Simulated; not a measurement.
# BeS: a trial structure relaxed, part 2 of 4

Where does this trial cell of BeS go when cell and atoms are let free?

DFT PBE, scalar-relativistic, plane waves, PAW. Earlier steps stand in the parts before.

## 3. A loose first relaxation

input.yaml reads:

```yaml
crystal:
  lattice:
    - [5.82116478, 0.0, 0.0]
    - [0.0, 5.82116478, 0.0]
    - [0.0, 0.0, 5.23111399]
  atoms:
    - { symbol: Be, position: [0.79493736, 0.43717327, 0.3182595] }
    - { symbol: Be, position: [0.20506264, 0.56282673, 0.3182595] }
    - { symbol: Be, position: [0.29493736, 0.06282673, 0.1817405] }
    - { symbol: Be, position: [0.70506264, 0.93717327, 0.1817405] }
    - { symbol: Be, position: [0.93717327, 0.29493736, 0.8182595] }
    - { symbol: Be, position: [0.56282673, 0.79493736, 0.6817405] }
    - { symbol: Be, position: [0.43717327, 0.20506264, 0.6817405] }
    - { symbol: Be, position: [0.06282673, 0.70506264, 0.8182595] }
    - { symbol: S, position: [0.43717327, 0.79493736, 0.3182595] }
    - { symbol: S, position: [0.06282673, 0.29493736, 0.1817405] }
    - { symbol: S, position: [0.93717327, 0.70506264, 0.1817405] }
    - { symbol: S, position: [0.56282673, 0.20506264, 0.3182595] }
    - { symbol: S, position: [0.29493736, 0.93717327, 0.8182595] }
    - { symbol: S, position: [0.70506264, 0.06282673, 0.8182595] }
    - { symbol: S, position: [0.79493736, 0.56282673, 0.6817405] }
    - { symbol: S, position: [0.20506264, 0.43717327, 0.6817405] }
basis:
  ecutwfc: 420
kpoints:
  mp_grid: { grid: [4, 4, 4] }
hamiltonian:
  xc: pbe
scf:
  occupations: { method: gaussian, width: 0.1 }
  lower_state_search: "off"
output:
  forces: true
  stress: true
  eigenvalues: true
relax:
  adjacent_minimum: "off"
  f_tol: 0.04
  max_steps: 70
  cell: { stress_tol: 0.4 }
```

On the command line:

```bash
> dft run input.yaml --threads 1 --pin off --max-ram 2560MiB --backend cpu --events-out ev --progress --plain --runs-dir out
```

Standard output:

```text
Warning: RAYON_NUM_THREADS=1 ignored (pool sized by the plan → 1); use --threads N
Engine: dft, aarch64-unknown-linux-gnu
Pseudopotentials: kind: paw
Pseudopotential: Be, paw, valence charge 2, recommended cutoff 420 eV (normal), Be.paw
Pseudopotential: S, paw, valence charge 6, recommended cutoff 420 eV (normal), S.paw
Functional definition: PBE
  parameter kappa = 0.804
  parameter beta = 0.06672455060314922
  exchange = pbe_x(kappa = kappa, mu = beta*pi^2/3)
  correlation = pbe_c(beta = beta)
Crystal: 16 atoms, lattice volume = 177.261 Å³
Basis set: ecut = 420 eV, 3453 PW (Γ), exchange–correlation on 80×80×72 points (8 copies of the dense FFT grid, shifted against one another)
Bands: 48, of which v1, the nominal top of the filled ones, is band 32 counted from 1 (31 counted from 0)
Symmetry: 8 space group operations
Space group: P-421c (ITA 114), of the structure as read, at distance tolerance 5.6e-5 Å
k-points: 18 of 64 (time reversal used)
Non-local potential: Be, projectors of the file, l = 0: 2, l = 1: 2, l = 2: 1
Non-local potential: S, projectors of the file, l = 0: 2, l = 1: 2, l = 2: 2
PAW form: soft (Blöchl's): semilocal exchange-correlation on the pseudo side does not see the compensation charge
PAW one-centre angular grid: Be, 110 points (default); XC on 64 Gauss nodes
PAW one-centre angular grid: S, 110 points (default); XC on 64 Gauss nodes
Initial density: superposition of atomic densities (neutral atoms: chi_scale 0, normalization atom), corrected by the library's trained network
Initial wavefunctions: pseudopotential atomic-orbital guess
Functional: x = pbe(κ = 0.804, μ = 0.2195149727645171), c = pbe(β = 0.06672455060314922)
SCF iter   1: F=—  HF=-7960.350019 eV  |F-HF|=—  |Δ(HF+E_count)|=         —  Δρ=5.37e-3  dr2=5.98e-2  ethr=1.77e-3  ⟨swp⟩=10.8  Hψ=5349  notcnv=0  defer=15
preconditioner: auto → Resta (q_TF=auto, 2.302 Å⁻¹)  ε∞=4.6  [insulator: Δε(μ)=1.426 eV  Ē_g=11.801 eV  σ=0.100 eV  W_gap=1.00  n_scr=30 (ndim 8)  ℏωp=22.3 eV  f_vac=0.002  D(μ)=0.00/eV (n_scr^D=0)  ε∞_Penn≈4.6]
SCF iter   2: F=—  HF=-7960.320899 eV  |F-HF|=—  |Δ(HF+E_count)|=   2.91e-2  Δρ=2.68e-3  dr2=1.18e-2  ethr=9.35e-5  ⟨swp⟩=2.2  Hψ=1434  notcnv=0  defer=17
SCF iter   3: F=—  HF=-7960.319502 eV  |F-HF|=—  |Δ(HF+E_count)|=   1.40e-3  Δρ=4.61e-4  dr2=2.63e-4  ethr=1.85e-5  ⟨swp⟩=2.0  Hψ=1077  notcnv=0  defer=17
SCF iter   4: F=—  HF=-7960.319598 eV  |F-HF|=—  |Δ(HF+E_count)|=   9.57e-5  Δρ=6.09e-5  dr2=5.09e-6  ethr=4.11e-7  ⟨swp⟩=2.1  Hψ=1178  notcnv=0  defer=17
SCF iter   5: F=—  HF=-7960.318688 eV  |F-HF|=—  |Δ(HF+E_count)|=   9.10e-4  Δρ=1.54e-5  dr2=3.14e-7  ethr=7.95e-9  ⟨swp⟩=2.0  Hψ=1225  notcnv=0  defer=17
SCF iter   6: F=-7960.318688 eV  HF=-7960.318688 eV  |F-HF|=6.74e-9  |Δ(HF+E_count)|=   1.93e-7  Δρ=2.66e-6  dr2=9.37e-9  ethr=1.56e-10  ⟨swp⟩=10.7  Hψ=4418  notcnv=0
SCF 1 converged in 6 iterations: F = -7960.318688 eV  dr2 = 9.37e-9
relax step   1: F+E_penalty+E_count = -7960.31868845 eV  Δ(F+E_penalty+E_count) = +0.000e0 eV  max|allowed force component| = 3.248e0 eV/Å  Δτ_max = 0.0000 Å  P = +49.924 GPa  Ω = 177.261 Å³  (6 SCF iters, dr2 threshold 1.00e-7 eV, accepted)
Crystal: 16 atoms, lattice volume = 201.047 Å³
Basis set: ecut = 420 eV, 3927 PW (Γ), exchange–correlation on 80×80×72 points (8 copies of the dense FFT grid, shifted against one another)
Initial density: handed on by an earlier stage of this run
Initial wavefunctions: those handed on with the density
iter 1 solved again at ethr=7.90e-4 eV; its pass at ethr=3.10e-3 eV (dr2=5.06e-1 eV) is discarded
SCF iter   1: F=—  HF=-7966.434423 eV  |F-HF|=—  |Δ(HF+E_count)|=         —  Δρ=1.42e-2  dr2=5.06e-1  ethr=7.90e-4  ⟨swp⟩=1.6  Hψ=4843  notcnv=0
preconditioner: auto → Resta (q_TF=auto, 2.254 Å⁻¹)  ε∞=4.5  [insulator: Δε(μ)=1.955 eV  Ē_g=11.267 eV  σ=0.100 eV  W_gap=1.00  n_scr=30 (ndim 8)  ℏωp=21.0 eV  f_vac=0.011  D(μ)=0.00/eV (n_scr^D=0)  ε∞_Penn≈4.5]
SCF iter   2: F=—  HF=-7966.312042 eV  |F-HF|=—  |Δ(HF+E_count)|=   1.22e-1  Δρ=7.55e-3  dr2=1.51e-1  ethr=7.90e-4  ⟨swp⟩=1.5  Hψ=894  notcnv=0
SCF iter   3: F=—  HF=-7966.272112 eV  |F-HF|=—  |Δ(HF+E_count)|=   3.99e-2  Δρ=1.16e-3  dr2=3.89e-3  ethr=2.36e-4  ⟨swp⟩=3.0  Hψ=1527  notcnv=0
SCF iter   4: F=—  HF=-7966.273788 eV  |F-HF|=—  |Δ(HF+E_count)|=   1.68e-3  Δρ=3.28e-4  dr2=3.57e-4  ethr=6.08e-6  ⟨swp⟩=2.7  Hψ=1473  notcnv=0
SCF iter   5: F=—  HF=-7966.273722 eV  |F-HF|=—  |Δ(HF+E_count)|=   6.66e-5  Δρ=7.61e-5  dr2=1.82e-5  ethr=5.59e-7  ⟨swp⟩=2.0  Hψ=1306  notcnv=0
SCF iter   6: F=-7966.273759 eV  HF=-7966.273757 eV  |F-HF|=1.68e-6  |Δ(HF+E_count)|=   3.56e-5  Δρ=2.02e-5  dr2=1.23e-6  ethr=2.50e-9  ⟨swp⟩=9.7  Hψ=4418  notcnv=0
SCF 2 converged in 6 iterations: F = -7966.273759 eV  dr2 = 1.23e-6
relax step   2: F+E_penalty+E_count = -7966.27375887 eV  Δ(F+E_penalty+E_count) = -5.955e0 eV  max|allowed force component| = 1.719e0 eV/Å  Δτ_max = 0.0490 Å  P = +23.620 GPa  Ω = 201.047 Å³  energy of the carried Pulay correction = -2.637e-3 eV  (6 SCF iters, dr2 threshold 1.60e-6 eV, accepted)
Crystal: 16 atoms, lattice volume = 227.492 Å³
Basis set: ecut = 420 eV, 4447 PW (Γ), exchange–correlation on 80×80×72 points (8 copies of the dense FFT grid, shifted against one another)
iter 1 solved again at ethr=8.39e-4 eV; its pass at ethr=3.10e-3 eV (dr2=5.37e-1 eV) is discarded
SCF iter   1: F=—  HF=-7969.189925 eV  |F-HF|=—  |Δ(HF+E_count)|=         —  Δρ=1.35e-2  dr2=5.36e-1  ethr=8.39e-4  ⟨swp⟩=1.3  Hψ=4938  notcnv=0
preconditioner: auto → Resta (q_TF=auto, 2.208 Å⁻¹)  ε∞=4.4  [insulator: Δε(μ)=2.281 eV  Ē_g=10.708 eV  σ=0.100 eV  W_gap=1.00  n_scr=32 (ndim 8)  ℏωp=19.7 eV  f_vac=0.017  D(μ)=0.00/eV (n_scr^D=0)  ε∞_Penn≈4.4]
SCF iter   2: F=—  HF=-7969.063702 eV  |F-HF|=—  |Δ(HF+E_count)|=   1.26e-1  Δρ=7.09e-3  dr2=1.54e-1  ethr=8.38e-4  ⟨swp⟩=1.8  Hψ=945  notcnv=0
SCF iter   3: F=—  HF=-7969.024857 eV  |F-HF|=—  |Δ(HF+E_count)|=   3.88e-2  Δρ=1.13e-3  dr2=4.76e-3  ethr=2.40e-4  ⟨swp⟩=2.8  Hψ=1496  notcnv=0
SCF iter   4: F=—  HF=-7969.026496 eV  |F-HF|=—  |Δ(HF+E_count)|=   1.64e-3  Δρ=3.52e-4  dr2=4.80e-4  ethr=7.43e-6  ⟨swp⟩=2.3  Hψ=1431  notcnv=0
SCF iter   5: F=—  HF=-7969.027217 eV  |F-HF|=—  |Δ(HF+E_count)|=   7.21e-4  Δρ=7.99e-5  dr2=2.55e-5  ethr=7.50e-7  ⟨swp⟩=2.0  Hψ=1285  notcnv=0
SCF iter   6: F=—  HF=-7969.027265 eV  |F-HF|=—  |Δ(HF+E_count)|=   4.74e-5  Δρ=2.41e-5  dr2=2.16e-6  ethr=3.99e-8  ⟨swp⟩=2.0  Hψ=1372  notcnv=0
SCF iter   7: F=-7969.027269 eV  HF=-7969.027269 eV  |F-HF|=9.19e-8  |Δ(HF+E_count)|=   4.60e-6  Δρ=4.27e-6  dr2=3.75e-8  ethr=2.50e-9  ⟨swp⟩=7.7  Hψ=3933  notcnv=0
SCF 3 converged in 7 iterations: F = -7969.027269 eV  dr2 = 3.75e-8
relax step   3: F+E_penalty+E_count = -7969.02726938 eV  Δ(F+E_penalty+E_count) = -2.754e0 eV  max|allowed force component| = 2.686e-1 eV/Å  Δτ_max = 0.0721 Å  P = +5.767 GPa  Ω = 227.492 Å³  energy of the carried Pulay correction = -5.207e-3 eV  (7 SCF iters, dr2 threshold 1.60e-6 eV, accepted)
[... 11 lines left out ...]
relax step   4: F+E_penalty+E_count = -7969.21984344 eV  Δ(F+E_penalty+E_count) = -1.926e-1 eV  max|allowed force component| = 1.412e-1 eV/Å  Δτ_max = 0.0595 Å  P = -2.556 GPa  Ω = 248.460 Å³  energy of the carried Pulay correction = -7.023e-3 eV  (6 SCF iters, dr2 threshold 1.60e-6 eV, accepted)
[... 10 lines left out ...]
relax step   5: F+E_penalty+E_count = -7969.12561291 eV  Δ(F+E_penalty+E_count) = +9.423e-2 eV  max|allowed force component| = 1.728e-1 eV/Å  Δτ_max = 0.1621 Å  P = +0.065 GPa  Ω = 235.041 Å³  energy of the carried Pulay correction = -5.882e-3 eV  (5 SCF iters, dr2 threshold 1.60e-6 eV, rejected (line search))
[... 12 lines left out ...]
relax step   6: F+E_penalty+E_count = -7969.35772981 eV  Δ(F+E_penalty+E_count) = -1.379e-1 eV  max|allowed force component| = 7.031e-2 eV/Å  Δτ_max = 0.0595 Å  P = +0.077 GPa  Ω = 238.643 Å³  energy of the carried Pulay correction = -6.195e-3 eV  (7 SCF iters, accepted)
[... 10 lines left out ...]
relax step   7: F+E_penalty+E_count = -7969.36660839 eV  Δ(F+E_penalty+E_count) = -8.879e-3 eV  max|allowed force component| = 9.432e-3 eV/Å  Δτ_max = 0.0259 Å  P = +0.041 GPa  Ω = 240.302 Å³  energy of the carried Pulay correction = -6.337e-3 eV  (5 SCF iters, dr2 threshold 1.56e-6 eV, accepted)
Basis set: ecut = 420 eV, 4679 PW (Γ), exchange–correlation on 90×90×80 points (8 copies of the dense FFT grid, shifted against one another)
Initial wavefunctions: pseudopotential atomic-orbital guess (no wavefunctions were taken with the density)
iter 1 solved again at ethr=5.72e-7 eV; its pass at ethr=3.10e-3 eV (dr2=3.66e-4 eV) is discarded
SCF iter   1: F=—  HF=-7969.394700 eV  |F-HF|=—  |Δ(HF+E_count)|=         —  Δρ=2.79e-4  dr2=2.16e-5  ethr=5.72e-7  ⟨swp⟩=3.0  Hψ=7104  notcnv=0
preconditioner: auto → Resta (q_TF=auto, 2.188 Å⁻¹)  ε∞=4.4  [insulator: Δε(μ)=2.287 eV  Ē_g=10.408 eV  σ=0.100 eV  W_gap=1.00  n_scr=40 (ndim 8)  ℏωp=19.2 eV  f_vac=0.010  D(μ)=0.00/eV (n_scr^D=0)  ε∞_Penn≈4.4]
SCF iter   2: F=—  HF=-7969.394646 eV  |F-HF|=—  |Δ(HF+E_count)|=   5.39e-5  Δρ=1.48e-4  dr2=5.79e-6  ethr=3.38e-8  ⟨swp⟩=2.6  Hψ=1498  notcnv=0
SCF iter   3: F=—  HF=-7969.394634 eV  |F-HF|=—  |Δ(HF+E_count)|=   1.28e-5  Δρ=6.83e-6  dr2=2.63e-8  ethr=9.04e-9  ⟨swp⟩=2.0  Hψ=1440  notcnv=0
SCF iter   4: F=-7969.394634 eV  HF=-7969.394634 eV  |F-HF|=2.79e-9  |Δ(HF+E_count)|=   9.94e-8  Δρ=1.46e-6  dr2=2.35e-9  ethr=1.60e-11  ⟨swp⟩=7.9  Hψ=3469  notcnv=0
SCF 8 converged in 4 iterations: F = -7969.394634 eV  dr2 = 2.35e-9
relax step   8: F+E_penalty+E_count = -7969.39463375 eV  Δ(F+E_penalty+E_count) = -2.803e-2 eV  max|allowed force component| = 8.963e-3 eV/Å  Δτ_max = 0.0000 Å  P = +0.187 GPa  Ω = 240.302 Å³  stress off target by 2.35e-1 GPa  SCF on the basis re-selected at this cell (its energy is not comparable with the rows above)  (4 SCF iters)
basis re-selected at this cell: Δ(F+E_penalty+E_count) = -2.803e-2 eV, ΔP = +0.146 GPa vs the last step (what re-selecting the basis moved, of the pressure what is left beyond the Pulay correction that the steps carried, after the strain that the cell walked since its last selection, with what the two solves' SCF thresholds leave and, on support functions, any second-order correction that the steps lacked; it is no measure of the basis error at this ecutwfc). The dense FFT grid was sized anew with the basis: this SCF ran on 45×45×40 points, the steps before it on 40×40×36, so part of this shift can come from that change (see relax.cell in the input reference). This SCF's stress stands 2.35e-1 GPa from its target on what of the cell is left free (relax.cell.stress_tol is 4.00e-1 GPa) and its largest allowed force component is 8.96e-3 eV/Å (relax.f_tol is 4.00e-2 eV/Å): within both
SCF converged after 4 iterations
Free energy (F): -7969.394634 eV
Harris-Foulkes:  -7969.394634 eV  (|F-HF|=2.79e-9)
Internal energy: -7969.394634 eV  (E = F + TS)
E sigma→0 (E₀):  -7969.394634 eV
Fermi energy:    6.126280 eV
--- Per-component energies (eV) ---
  E_band       = -9.121237
  E_kinetic    = 1017.142055
  E_local      = -1075.205229  (includes V_loc(G=0)·N_el)
  E_nonlocal   = 261.720342
  E_hartree    = 351.757153
  E_xc         = -934.573403
  E_vxc        = -865.698303  (∫ρ·V_xc dr)
  E_paw        = -5278.539114  (= ΣΔE_a)
  E_vpaw       = -50.594721  (= ΣTr[D̂ρ^β])
  E_aug_tail   = 0.000009  (compensation charges beyond the density's cutoff)
  E_ewald      = -2311.696447
  E_smearing   = -0.000000  (= −TS)
  E_closure    = 0.000000  (closes the sum)
  Σ components = -7969.394634   (vs F -7969.394634, Δ=0.00e0)
--- Forces (eV/Å), atoms counted from 1 ---
  atom   1  Be     0.00077412    -0.00534608    -0.00420318
  atom   2  Be    -0.00077412     0.00534608    -0.00420318
  atom   3  Be     0.00077412     0.00534608     0.00420318
  atom   4  Be    -0.00077412    -0.00534608     0.00420318
  atom   5  Be    -0.00534608     0.00077412    -0.00420318
  atom   6  Be     0.00534608     0.00077412     0.00420318
  atom   7  Be    -0.00534608    -0.00077412     0.00420318
  atom   8  Be     0.00534608    -0.00077412    -0.00420318
  atom   9  S     -0.00202496    -0.00896331    -0.00588774
  atom  10  S      0.00202496    -0.00896331     0.00588774
  atom  11  S     -0.00202496     0.00896331     0.00588774
  atom  12  S      0.00202496     0.00896331    -0.00588774
  atom  13  S     -0.00896331    -0.00202496    -0.00588774
  atom  14  S      0.00896331     0.00202496    -0.00588774
  atom  15  S     -0.00896331     0.00202496     0.00588774
  atom  16  S      0.00896331    -0.00202496     0.00588774
  max |Σ_I F_I| component: 6.94e-17 eV/Å
--- Stress (GPa, compression-positive) ---
        0.235196       0.000000       0.000000
        0.000000       0.235196       0.000000
        0.000000       0.000000       0.090011
  P = ⅓ Tr σ = 0.1868 GPa (1.868 kbar)
--- Band table (eV; the first three rows and the last of 18) ---
  k-point 0: bands = ["-8.8571", "-7.5825", "-7.1857", "-7.1421", "-7.1421", "-7.1233", "-6.0466", "-6.0466", "-1.1508", "-0.7717", "-0.5058", "0.0295", "0.0295", "0.3619", "0.3961", "1.3251", "1.3809", "1.3809", "1.4661", "1.7090", "2.7846", "2.7846", "3.3074", "3.6683", "3.6683", "4.3649", "4.3649", "4.4219", "4.5509", "4.6221", "4.6221", "4.8908", "7.2686", "8.7368", "9.4260", "9.4334", "9.4334", "9.8539", "9.9208", "10.5686", "10.6130", "10.6130", "10.7545", "11.3704", "11.7852", "11.8800", "11.8800", "12.2568"]
  k-point 1: bands = ["-8.6978", "-7.6544", "-7.4790", "-7.0740", "-7.0740", "-7.0282", "-6.1416", "-6.1416", "-1.0541", "-0.7689", "-0.3652", "-0.1678", "-0.1678", "0.4069", "0.7852", "1.2533", "1.2912", "1.8353", "1.8450", "1.8450", "2.5550", "2.5550", "3.2407", "3.7052", "4.0453", "4.0453", "4.1934", "4.1934", "4.5559", "4.6303", "4.6303", "4.9809", "7.7332", "8.9339", "9.1768", "9.4184", "9.4184", "9.8360", "10.0088", "10.2029", "10.2075", "10.2075", "10.3474", "11.1916", "11.5588", "11.5588", "11.7108", "12.1280"]
  k-point 2: bands = ["-8.2547", "-8.2547", "-7.2288", "-7.2288", "-6.9893", "-6.9893", "-6.2528", "-6.2528", "-0.8962", "-0.8962", "-0.2943", "-0.2943", "0.1117", "0.1117", "1.0790", "1.0790", "1.9186", "1.9186", "1.9661", "1.9661", "2.8501", "2.8501", "2.9705", "2.9705", "3.6710", "3.6710", "4.4507", "4.4507", "4.5839", "4.5839", "4.7852", "4.7852", "8.8113", "8.8113", "9.1089", "9.1089", "9.1687", "9.1687", "10.2386", "10.2386", "10.4734", "10.4734", "10.5190", "10.5190", "10.9417", "10.9417", "11.8750", "11.8750"]
  k-point 17: bands = ["-7.6509", "-7.6509", "-7.6509", "-7.6509", "-7.2440", "-7.2440", "-6.4809", "-6.4809", "0.1723", "0.1723", "0.1723", "0.1723", "0.6286", "0.6286", "1.0954", "1.0954", "1.6439", "1.6439", "1.6439", "1.6439", "2.4646", "2.4646", "2.8727", "2.8727", "3.6439", "3.6439", "3.6717", "3.6717", "3.6717", "3.6717", "4.5446", "4.5446", "9.1244", "9.1244", "9.1244", "9.1244", "9.2331", "9.2331", "9.7893", "9.7893", "10.5288", "10.5288", "10.9739", "10.9739", "10.9739", "10.9739", "12.2441", "12.2441"]
--- Relaxed structure (7 steps of the walk, 6 accepted, 1 SCFs on fresh bases) ---
  F+E_penalty+E_count = -7969.39463375 eV   max|allowed force component| = 8.963e-3 eV/Å   (the final SCF, on the basis selected at the relaxed cell)
  cell:  # Å, volume = 240.3016 Å³
    - [6.428294188103993, 7.983114900050063e-34, 0.0]
    - [7.983114900050063e-34, 6.428294188103993, -2.7940902150175217e-33]
    - [0.0, -2.51087281763913e-33, 5.815206459303328]
  atoms:
    - { symbol: Be, position: [0.8051543414272203, 0.4513514921447698, 0.3374878101532174] }
    - { symbol: Be, position: [0.19484565857277952, 0.5486485078552302, 0.3374878101532174] }
    - { symbol: Be, position: [0.30515434142722037, 0.048648507855230165, 0.16251218984678248] }
    - { symbol: Be, position: [0.6948456585727795, 0.9513514921447698, 0.16251218984678248] }
    - { symbol: Be, position: [0.9513514921447698, 0.30515434142722037, 0.8374878101532174] }
    - { symbol: Be, position: [0.5486485078552302, 0.8051543414272203, 0.6625121898467825] }
    - { symbol: Be, position: [0.4513514921447698, 0.19484565857277952, 0.6625121898467825] }
    - { symbol: Be, position: [0.048648507855230165, 0.6948456585727795, 0.8374878101532174] }
    - { symbol: S, position: [0.4346838595263878, 0.7771122273954365, 0.3169265517699154] }
    - { symbol: S, position: [0.06531614047361223, 0.27711222739543645, 0.1830734482300845] }
    - { symbol: S, position: [0.9346838595263876, 0.7228877726045635, 0.1830734482300845] }
    - { symbol: S, position: [0.5653161404736122, 0.2228877726045635, 0.3169265517699154] }
    - { symbol: S, position: [0.27711222739543645, 0.9346838595263876, 0.8169265517699155] }
    - { symbol: S, position: [0.7228877726045635, 0.06531614047361223, 0.8169265517699155] }
    - { symbol: S, position: [0.7771122273954365, 0.5653161404736122, 0.6830734482300844] }
    - { symbol: S, position: [0.2228877726045635, 0.4346838595263878, 0.6830734482300844] }
```

Wall time 2.2 min (1 thread of Arm Neoverse V1, shared host); peak memory 0.47 GiB.

Relaxation path:

| step | energy from step 1 (eV/cell) | largest force component (eV/Å) | pressure (GPa) | volume (Å³) |
| --- | --- | --- | --- | --- |
| 1 | 0.0000 | 3.2481 | 49.92 | 177.26 |
| 2 | -5.9551 | 1.7191 | 23.62 | 201.05 |
| 3 | -8.7086 | 0.2686 | 5.77 | 227.49 |
| 4 | -8.9012 | 0.1412 | -2.56 | 248.46 |
| 5 | -8.8069 | 0.1728 | 0.07 | 235.04 |
| 6 | -9.0390 | 0.0703 | 0.08 | 238.64 |
| 7 | -9.0479 | 0.0094 | 0.04 | 240.30 |
| 8 | -9.0759 | 0.0090 | 0.19 | 240.30 |

Step 1 is the start. Step 8 repeats the geometry before it on a plane-wave basis chosen anew for that cell, so its energy need not be comparable with the rows above. Step 5 was tried and not accepted.

|  | before | after | change |
| --- | --- | --- | --- |
| a (Å) | 5.821 | 6.428 | +10.4 % |
| b (Å) | 5.821 | 6.428 | +10.4 % |
| c (Å) | 5.231 | 5.815 | +11.2 % |
| volume (Å³/atom) | 11.08 | 15.02 | +35.6 % |
| shortest distance (Å) | 1.905 | 2.132 | +12.0 % |
| space group (0.01 Å) | P-42_1c | P-42_1c | same |

The run keeps the 8 symmetry operations of the start, so it could not have lowered the symmetry.

(Continued in part 3 of 4.)
